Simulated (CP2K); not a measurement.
# Cu3O2 (I4/mmm) in CP2K: equation of state

Aim: energy against volume of Cu3O2 in PBE, for its equilibrium volume and stiffness.

Everything below comes from runs of CP2K 2026.2. Logs are shortened: lines on timing, memory, paths and dates and some standing lists are left out, and cuts for length are marked.

### Step 1. The structure

It takes space group I4/mmm (No. 139, tetragonal). Conventional cell: a = 4.046 Å, b = 4.046 Å, c = 7.347 Å, α = 90.00°, β = 90.00°, γ = 90.00°. Cu (site symmetry 4/mmm) has 4 O at 2.02 Å as nearest neighbours. Cu (site symmetry -4m2) has 2 O at 1.84 Å as nearest neighbours. O (site symmetry mmm) is surrounded by 4 Cu at 1.84 to 2.02 Å.

The cell comes from a database or a generator and needn't be the stable form of this composition.

### Step 2. Single point, PBE, 12.03 Å³/atom

Input file cu3o2_eos.inp:

```
&GLOBAL
  PROJECT cu3o2_eos
  RUN_TYPE ENERGY_FORCE
  PRINT_LEVEL LOW
&END GLOBAL
&FORCE_EVAL
  METHOD QS
  STRESS_TENSOR ANALYTICAL
  &DFT
    BASIS_SET_FILE_NAME BASIS_MOLOPT_UZH
    POTENTIAL_FILE_NAME POTENTIAL_UZH
    &MGRID
      CUTOFF 600
      REL_CUTOFF 60
      NGRIDS 4
    &END MGRID
    &QS
      METHOD GPW
      EPS_DEFAULT 1.0E-10
    &END QS
    &KPOINTS
      SCHEME MONKHORST-PACK 9 9 9
      GAMMA_CENTERED T
      SYMMETRY T
      SYMMETRY_BACKEND SPGLIB
    &END KPOINTS
    &SCF
      SCF_GUESS ATOMIC
      EPS_SCF 1.0E-6
      MAX_SCF 100
      ADDED_MOS 25
      CHOLESKY OFF
      EPS_EIGVAL 1.0E-7
      &DIAGONALIZATION ON
        ALGORITHM STANDARD
      &END DIAGONALIZATION
      &MIXING ON
        METHOD BROYDEN_MIXING
        ALPHA 0.4
        BETA 1.5
        NBUFFER 8
      &END MIXING
      &SMEAR ON
        METHOD FERMI_DIRAC
        ELECTRONIC_TEMPERATURE [K] 580.226
      &END SMEAR
    &END SCF
    &XC
      &XC_FUNCTIONAL PBE
      &END XC_FUNCTIONAL
    &END XC
    &PRINT
      &KPOINTS ON
      &END KPOINTS
      &MULLIKEN ON
      &END MULLIKEN
      &MO ON
        ENERGIES T
        OCCUPATION_NUMBERS T
        &EACH
          QS_SCF 0
        &END EACH
        ADD_LAST NUMERIC
      &END MO
    &END PRINT
  &END DFT
  &SUBSYS
    &CELL
      ABC 4.6562188745 4.6562188745 4.6562188745
      ALPHA_BETA_GAMMA 128.4970000401 128.4970000400 75.8212795842
      PERIODIC XYZ
    &END CELL
    &COORD
      Cu  0.0000000000 0.0000000000 0.0000000000
      Cu  2.3281094373 0.0000000000 1.4304642904
      Cu  0.5702641630 2.2571868191 1.4304642904
      O   0.8789226372 -1.1285934096 1.4304642904
      O   -0.8789226371 1.1285934096 1.4304642904
    &END COORD
    &KIND Cu
      BASIS_SET TZVP-MOLOPT-PBE-GTH-q11
      POTENTIAL GTH-PBE-q11
    &END KIND
    &KIND O
      BASIS_SET TZVP-MOLOPT-PBE-GTH-q6
      POTENTIAL GTH-PBE-q6
    &END KIND
    &PRINT
      &ATOMIC_COORDINATES ON
      &END ATOMIC_COORDINATES
      &CELL ON
      &END CELL
    &END PRINT
  &END SUBSYS
  &PRINT
    &FORCES ON
    &END FORCES
    &STRESS_TENSOR ON
    &END STRESS_TENSOR
  &END PRINT
&END FORCE_EVAL
```

Potentials or basis: POTENTIAL_UZH Cu GTH-PBE-q11, O GTH-PBE-q6; TZVP-MOLOPT-PBE-GTH basis.

Started as:

```console
> OMP_NUM_THREADS=1 mpirun -n 3 cp2k.psmp -i cu3o2_eos.inp -o cu3o2_eos.out
```

cu3o2_eos.out:

```text

 CP2K| version string:                                       CP2K version 2026.2
 CP2K| Input file name                                             cu3o2_eos.inp

 GLOBAL| Force Environment number                                              1
 GLOBAL| Basis set file name                                    BASIS_MOLOPT_UZH
 GLOBAL| Potential file name                                       POTENTIAL_UZH
 GLOBAL| MM Potential file name                                     MM_POTENTIAL
 GLOBAL| Coordinate file name                                      __STD_INPUT__
 GLOBAL| Method name                                                        CP2K
 GLOBAL| Project name                                                  cu3o2_eos
 GLOBAL| Run type                                                   ENERGY_FORCE
 GLOBAL| FFT library                                                       FFTW3
 GLOBAL| Diagonalization library                                       ScaLAPACK
 GLOBAL| Cholesky decomposition library                                ScaLAPACK
 GLOBAL| DGEMM library                                                      BLAS
 GLOBAL| Direct generalized diagonalization requested                          F
 GLOBAL| Matrix multiplication library                                 ScaLAPACK
 GLOBAL| Global print level                                                  LOW
 GLOBAL| Total number of message passing processes                             3
 GLOBAL| Number of threads for this process                                    1
 GLOBAL| CPU model name                                                  UNKNOWN

 CELL| Volume [angstrom^3]:                                            60.136466
 CELL| Vector a [angstrom]:       4.656     0.000     0.000   |a| =     4.656219
 CELL| Vector b [angstrom]:       1.141     4.514     0.000   |b| =     4.656219
 CELL| Vector c [angstrom]:      -2.898    -2.257     2.861   |c| =     4.656219
 CELL| Angle (b,c), alpha [degree]:                                   128.497000
 CELL| Angle (a,c), beta  [degree]:                                   128.497000
 CELL| Angle (a,b), gamma [degree]:                                    75.821280
 CELL| Numerically orthorhombic:                                              NO
 CELL| Periodicity                                                           XYZ

 CELL_REF| Volume [angstrom^3]:                                        60.136466
 CELL_REF| Vector a [angstrom     4.656     0.000     0.000   |a| =     4.656219
 CELL_REF| Vector b [angstrom     1.141     4.514     0.000   |b| =     4.656219
 CELL_REF| Vector c [angstrom    -2.898    -2.257     2.861   |c| =     4.656219
 CELL_REF| Angle (b,c), alpha [degree]:                               128.497000
 CELL_REF| Angle (a,c), beta  [degree]:                               128.497000
 CELL_REF| Angle (a,b), gamma [degree]:                                75.821280
 CELL_REF| Numerically orthorhombic:                                          NO
 CELL_REF| Periodicity                                                       XYZ
[... 10 lines left out ...]

  Total number of            - Atomic kinds:                                   2
                             - Atoms:                                          5
                             - Shell sets:                                     5
                             - Shells:                                        44
                             - Primitive Cartesian functions:                 28
                             - Cartesian basis functions:                    156
                             - Spherical basis functions:                    136

  Maximum angular momentum of- Orbital basis functions:                        3
                             - Local part of the GTH pseudopotential:          2
                             - Non-local part of the GTH pseudopotential:      4

 MODULE QUICKSTEP: ATOMIC COORDINATES IN ANGSTROM

   Atom Kind Element         X             Y             Z       Z(eff)     Mass
      1    1 Cu   29      0.000000      0.000000      0.000000  11.0000  63.5460
      2    1 Cu   29      2.328109      0.000000      1.430464  11.0000  63.5460
      3    1 Cu   29      0.570264      2.257187      1.430464  11.0000  63.5460
      4    2 O     8      0.878923     -1.128593      1.430464   6.0000  15.9994
      5    2 O     8     -0.878923      1.128593      1.430464   6.0000  15.9994

 SCF PARAMETERS         Density guess:                                    ATOMIC
                        --------------------------------------------------------
                        max_scf:                                             100
[... 7 lines left out ...]
                        --------------------------------------------------------
                        level_shift [a.u.]:                             0.000000
                        added MOs                                        25    0
                        --------------------------------------------------------
[... 20 lines left out ...]
 BRILLOUIN| Wavefunction type                                            COMPLEX
 BRILLOUIN| List of Kpoints [2 Pi/Bohr]                                       75
 BRILLOUIN| Number           Weight            X              Y              Z
 BRILLOUIN|     1           0.01097       -0.44444       -0.44444       -0.44444
 BRILLOUIN|     2           0.01097       -0.44444       -0.44444       -0.33333
 BRILLOUIN|     3           0.01097       -0.44444       -0.44444       -0.22222
 BRILLOUIN|     4           0.01097       -0.44444       -0.44444       -0.11111
 BRILLOUIN|     5           0.00274       -0.44444       -0.44444        0.44444
 BRILLOUIN|     6           0.02195       -0.44444       -0.33333       -0.44444
[... 32 lines left out ...]
 BRILLOUIN|    39           0.01097       -0.44444        0.44444       -0.22222
 BRILLOUIN|    40           0.01097       -0.44444        0.44444       -0.11111
 [... further k-points ...]
 *******************************************************************************

 Extrapolation method: initial_guess

 Number of electrons:                                                         45
 Number of occupied orbitals:                                                 23
 Number of molecular orbitals:                                                48

 Number of orbital functions:                                                136
 Number of independent orbital functions:                                    136

 SCF WAVEFUNCTION OPTIMIZATION

  Step     Update method      Time    Convergence         Total energy    Change
  ------------------------------------------------------------------------------
     1 NoMix/Diag. 0.40E+00    8.6     1.49388060      -175.3960263160 -1.75E+02
     2 Broy./Diag. 0.40E+00    6.8     0.10849300      -170.6624154724  4.73E+00
     3 Broy./Diag. 0.40E+00    7.1     0.05333447      -174.1614052265 -3.50E+00
     4 Broy./Diag. 0.40E+00    6.9     0.03606045      -175.5082345482 -1.35E+00
     5 Broy./Diag. 0.40E+00    6.8     0.01080810      -175.3914210773  1.17E-01
     6 Broy./Diag. 0.40E+00    6.9     0.00589510      -175.3330803253  5.83E-02
     7 Broy./Diag. 0.40E+00    6.9     0.00526830      -175.3547257522 -2.16E-02
     8 Broy./Diag. 0.40E+00    6.8     0.00139801      -175.3440455893  1.07E-02
     9 Broy./Diag. 0.40E+00    6.9     0.00134972      -175.3603764298 -1.63E-02
    10 Broy./Diag. 0.40E+00    6.9     0.00035363      -175.3581222969  2.25E-03
    11 Broy./Diag. 0.40E+00    6.9     0.00041671      -175.3582300970 -1.08E-04
    12 Broy./Diag. 0.40E+00    7.0     0.00015827      -175.3574208585  8.09E-04
    13 Broy./Diag. 0.40E+00    7.0     0.00005070      -175.3571804513  2.40E-04
    14 Broy./Diag. 0.40E+00    6.8     0.00001606      -175.3571436885  3.68E-05
    15 Broy./Diag. 0.40E+00    6.8     0.00000324      -175.3570958316  4.79E-05
    16 Broy./Diag. 0.40E+00    7.0     0.00000179      -175.3571106133 -1.48E-05
    17 Broy./Diag. 0.40E+00    6.7     0.00000133      -175.3571134489 -2.84E-06
    18 Broy./Diag. 0.40E+00    7.0     0.00000049      -175.3571148589 -1.41E-06

  *** SCF run converged in    18 steps ***

  Electronic density on regular grids:        -44.9999999529        0.0000000471
  Core density on regular grids:               44.9999999960       -0.0000000040
  Total charge density on r-space grids:        0.0000000431
  Total charge density g-space grids:           0.0000000431

  Overlap energy of the core charge distribution:               0.00000018786601
  Self energy of the core charge distribution:               -277.08809450869342
  Core Hamiltonian energy:                                     90.25440492464563
  Hartree energy:                                              41.59659939789877
  Exchange-correlation energy:                                -30.11947632080066
  Electronic entropic energy:                                  -0.00054853967830
  Fermi energy:                                                 0.15610438567895

  Total energy:                                              -175.35711485892031
  Total energy (extrapolated to T->0):                       -175.35684058908117

 MO| EIGENVALUES AND OCCUPATION NUMBERS FOR K POINT 1
 MO|
 MO|  Index      Eigenvalue [a.u.]        Eigenvalue [eV]             Occupation
 MO|      1              -0.535909             -14.582831               2.000000
 MO|      2              -0.520003             -14.149995               2.000000
 MO|      3              -0.127638              -3.473217               2.000000
 MO|      4              -0.045157              -1.228772               2.000000
 MO|      5              -0.036230              -0.985867               2.000000
 MO|      6              -0.005972              -0.162514               2.000000
[... 742 lines left out ...]
 MO|     47               1.292076              35.159187               0.000000
 MO|     48               1.316085              35.812490               0.000000
 MO| Sum:                                                              45.999709
 MO| E(Fermi):            0.156104 a.u.          4.247816 eV

 [... the levels of further k-points ...]

 !-----------------------------------------------------------------------------!
                     Mulliken Population Analysis

 #  Atom  Element  Kind  Atomic population                           Net charge
       1     Cu       1         10.845057                              0.154943
       2     Cu       1         10.573318                              0.426682
       3     Cu       1         10.573314                              0.426686
       4     O        2          6.504155                             -0.504155
       5     O        2          6.504155                             -0.504155
 # Total charge                             45.000000                  0.000000

 !-----------------------------------------------------------------------------!

 ENERGY| Total FORCE_EVAL ( QS ) energy [hartree]           -175.357112913869827

 FORCES| Atomic forces [hartree/bohr]
 FORCES|   Atom     x               y               z               |f|
 FORCES|      1  1.17785635E-09 -1.29639719E-09  4.74260127E-10   1.81463878E-09
 FORCES|      2 -4.31300731E-10  2.68309817E-09  1.96004131E-09   3.35064144E-09
 FORCES|      3  4.42076035E-09 -9.14153767E-10 -2.59238728E-09   5.20569601E-09
 FORCES|      4 -3.69692534E-09 -1.07516552E-09  8.69968769E-12   3.85010566E-09
 FORCES|      5 -1.50532191E-09  5.94784214E-10  1.50678879E-10   1.62556649E-09
 FORCES| Sum    -3.49312895E-11 -7.83409495E-12  1.29272459E-12
 FORCES| Total atomic force                                       3.58223278E-11

 STRESS| Analytical stress tensor [bar]
 STRESS|                        x                   y                   z
 STRESS|      x        3.92241203244E+04   1.70757211794E+04  -7.29993565633E+00
 STRESS|      y        1.70757211794E+04   3.05970437772E+04  -5.68430516217E+00
 STRESS|      z       -7.29993565633E+00  -5.68430516217E+00   1.72934941813E+04
 STRESS| 1/3 Trace                                             2.90382194277E+04
 STRESS| Determinant                                           1.57122079815E+13

 STRESS| Eigenvectors and eigenvalues of the analytical stress tensor [bar]
 STRESS|                        1                   2                   3
 STRESS| Eigenvalues   1.72934917514E+04   1.72984593443E+04   5.25227071873E+04
 STRESS|      x           0.000294071141     -0.614443328791      0.788960904752
 STRESS|      y           0.000049823393      0.788960946889      0.614443343036
 STRESS|      z           0.999999955520      0.000141381346     -0.000262624297
```

It took 2.3 min on 3 MPI ranks of Arm Neoverse V2, shared host.

What came out:

| Item | Value |
| --- | --- |
| Free energy | -4771.7097 eV |
| Pressure | 2.9 GPa |
| Band gap on the k mesh | none (metal or under the smearing width) |
| Mulliken charges | Cu +0.15, +0.43; O -0.50 e |

Caveat: Mulliken charges move with the basis; the basis of atomic orbitals isn't converged, which shifts pressures, moduli and gaps; an odd number of electrons without spin polarisation forces a metal; a magnetic or distorted state may lie lower; the run has no spin polarisation; semilocal functionals often make such compounds metallic where correlation or magnetic order opens a gap, which also shifts bond lengths.

### Step 3. Single point, PBE, 11.79 Å³/atom (volume scaled by 0.98)

cu3o2_eos.inp, as its differences from that of step 2:

```diff
@@ -11,2 +11,3 @@
     POTENTIAL_FILE_NAME POTENTIAL_UZH
+    WFN_RESTART_FILE_NAME previous-RESTART.kp
     &MGRID
@@ -27,3 +28,3 @@
     &SCF
-      SCF_GUESS ATOMIC
+      SCF_GUESS RESTART
       EPS_SCF 1.0E-6
@@ -68,4 +69,4 @@
     &CELL
-      ABC 4.6562188745 4.6562188745 4.6562188745
-      ALPHA_BETA_GAMMA 128.4970000401 128.4970000400 75.8212795842
+      ABC 4.6249681418 4.6249681418 4.6249681418
+      ALPHA_BETA_GAMMA 128.4970000396 128.4970000404 75.8212795845
       PERIODIC XYZ
@@ -74,6 +75,6 @@
       Cu  0.0000000000 0.0000000000 0.0000000000
-      Cu  2.3281094373 0.0000000000 1.4304642904
-      Cu  0.5702641630 2.2571868191 1.4304642904
-      O   0.8789226372 -1.1285934096 1.4304642904
-      O   -0.8789226371 1.1285934096 1.4304642904
+      Cu  2.3124840709 0.0000000000 1.4208635697
+      Cu  0.5664367713 2.2420374578 1.4208635697
+      O   0.8730236498 -1.1210187289 1.4208635697
+      O   -0.8730236498 1.1210187289 1.4208635697
     &END COORD
```

Potentials or basis: POTENTIAL_UZH Cu GTH-PBE-q11, O GTH-PBE-q6; TZVP-MOLOPT-PBE-GTH basis.

Started as:

```console
> OMP_NUM_THREADS=1 mpirun -n 3 cp2k.psmp -i cu3o2_eos.inp -o cu3o2_eos.out
```

It took 2.5 min on 3 MPI ranks of Arm Neoverse V2, shared host.

The run converged. Its results:

- Free energy: -4771.6766 eV
- Pressure: 6.0 GPa
- Band gap on the k mesh: none (metal or under the smearing width)
- Mulliken charges: Cu +0.13, +0.42; O -0.49 e

Caveat: Mulliken charges move with the basis; the basis of atomic orbitals isn't converged, which shifts pressures, moduli and gaps; an odd number of electrons without spin polarisation forces a metal; a magnetic or distorted state may lie lower; the run has no spin polarisation; semilocal functionals often make such compounds metallic where correlation or magnetic order opens a gap, which also shifts bond lengths.

### Step 4. Single point, PBE, 12.27 Å³/atom (volume scaled by 1.02)

cu3o2_eos.inp, as its differences from that of step 3:

```diff
@@ -69,4 +69,4 @@
     &CELL
-      ABC 4.6249681418 4.6249681418 4.6249681418
-      ALPHA_BETA_GAMMA 128.4970000396 128.4970000404 75.8212795845
+      ABC 4.6870556598 4.6870556598 4.6870556598
+      ALPHA_BETA_GAMMA 128.4970000391 128.4970000404 75.8212795849
       PERIODIC XYZ
@@ -75,6 +75,6 @@
       Cu  0.0000000000 0.0000000000 0.0000000000
-      Cu  2.3124840709 0.0000000000 1.4208635697
-      Cu  0.5664367713 2.2420374578 1.4208635697
-      O   0.8730236498 -1.1210187289 1.4208635697
-      O   -0.8730236498 1.1210187289 1.4208635697
+      Cu  2.3435278299 0.0000000000 1.4399378400
+      Cu  0.5740408568 2.2721355119 1.4399378400
+      O   0.8847434865 -1.1360677559 1.4399378400
+      O   -0.8847434866 1.1360677560 1.4399378400
     &END COORD
```

Started as:

```console
> OMP_NUM_THREADS=1 mpirun -n 3 cp2k.psmp -i cu3o2_eos.inp -o cu3o2_eos.out
```

Wall time 2.5 min (3 MPI ranks of Arm Neoverse V2, shared host).

The run converged. Its results:

| Item | Value |
| --- | --- |
| Free energy | -4771.7211 eV |
| Pressure | 0.2 GPa |
| Band gap on the k mesh | none (metal or under the smearing width) |
| Mulliken charges | Cu +0.18, +0.43; O -0.52 e |

Caveat: Mulliken charges move with the basis; the basis of atomic orbitals isn't converged, which shifts pressures, moduli and gaps; an odd number of electrons without spin polarisation forces a metal; a magnetic or distorted state may lie lower; the run has no spin polarisation; semilocal functionals often make such compounds metallic where correlation or magnetic order opens a gap, which also shifts bond lengths.

### Step 5. Single point, PBE, 11.55 Å³/atom (volume scaled by 0.96)

cu3o2_eos.inp, as its differences from that of step 4:

```diff
@@ -69,4 +69,4 @@
     &CELL
-      ABC 4.6870556598 4.6870556598 4.6870556598
-      ALPHA_BETA_GAMMA 128.4970000391 128.4970000404 75.8212795849
+      ABC 4.5932892836 4.5932892836 4.5932892836
+      ALPHA_BETA_GAMMA 128.4970000402 128.4970000402 75.8212795839
       PERIODIC XYZ
@@ -75,6 +75,6 @@
       Cu  0.0000000000 0.0000000000 0.0000000000
-      Cu  2.3435278299 0.0000000000 1.4399378400
-      Cu  0.5740408568 2.2721355119 1.4399378400
-      O   0.8847434865 -1.1360677559 1.4399378400
-      O   -0.8847434866 1.1360677560 1.4399378400
+      Cu  2.2966446418 0.0000000000 1.4111313219
+      Cu  0.5625569457 2.2266805549 1.4111313219
+      O   0.8670438481 -1.1133402775 1.4111313219
+      O   -0.8670438480 1.1133402775 1.4111313219
     &END COORD
```

Started as:

```console
> OMP_NUM_THREADS=1 mpirun -n 3 cp2k.psmp -i cu3o2_eos.inp -o cu3o2_eos.out
```

It took 1.9 min on 3 MPI ranks of Arm Neoverse V2, shared host.

Results (log left out):

- Free energy: -4771.6192 eV
- Pressure: 9.4 GPa
- Band gap on the k mesh: none (metal or under the smearing width)
- Mulliken charges: Cu +0.10, +0.42; O -0.47 e

Caveat: Mulliken charges move with the basis; the basis of atomic orbitals isn't converged, which shifts pressures, moduli and gaps; an odd number of electrons without spin polarisation forces a metal; a magnetic or distorted state may lie lower; the run has no spin polarisation; semilocal functionals often make such compounds metallic where correlation or magnetic order opens a gap, which also shifts bond lengths.

[end of part 1 of 2]
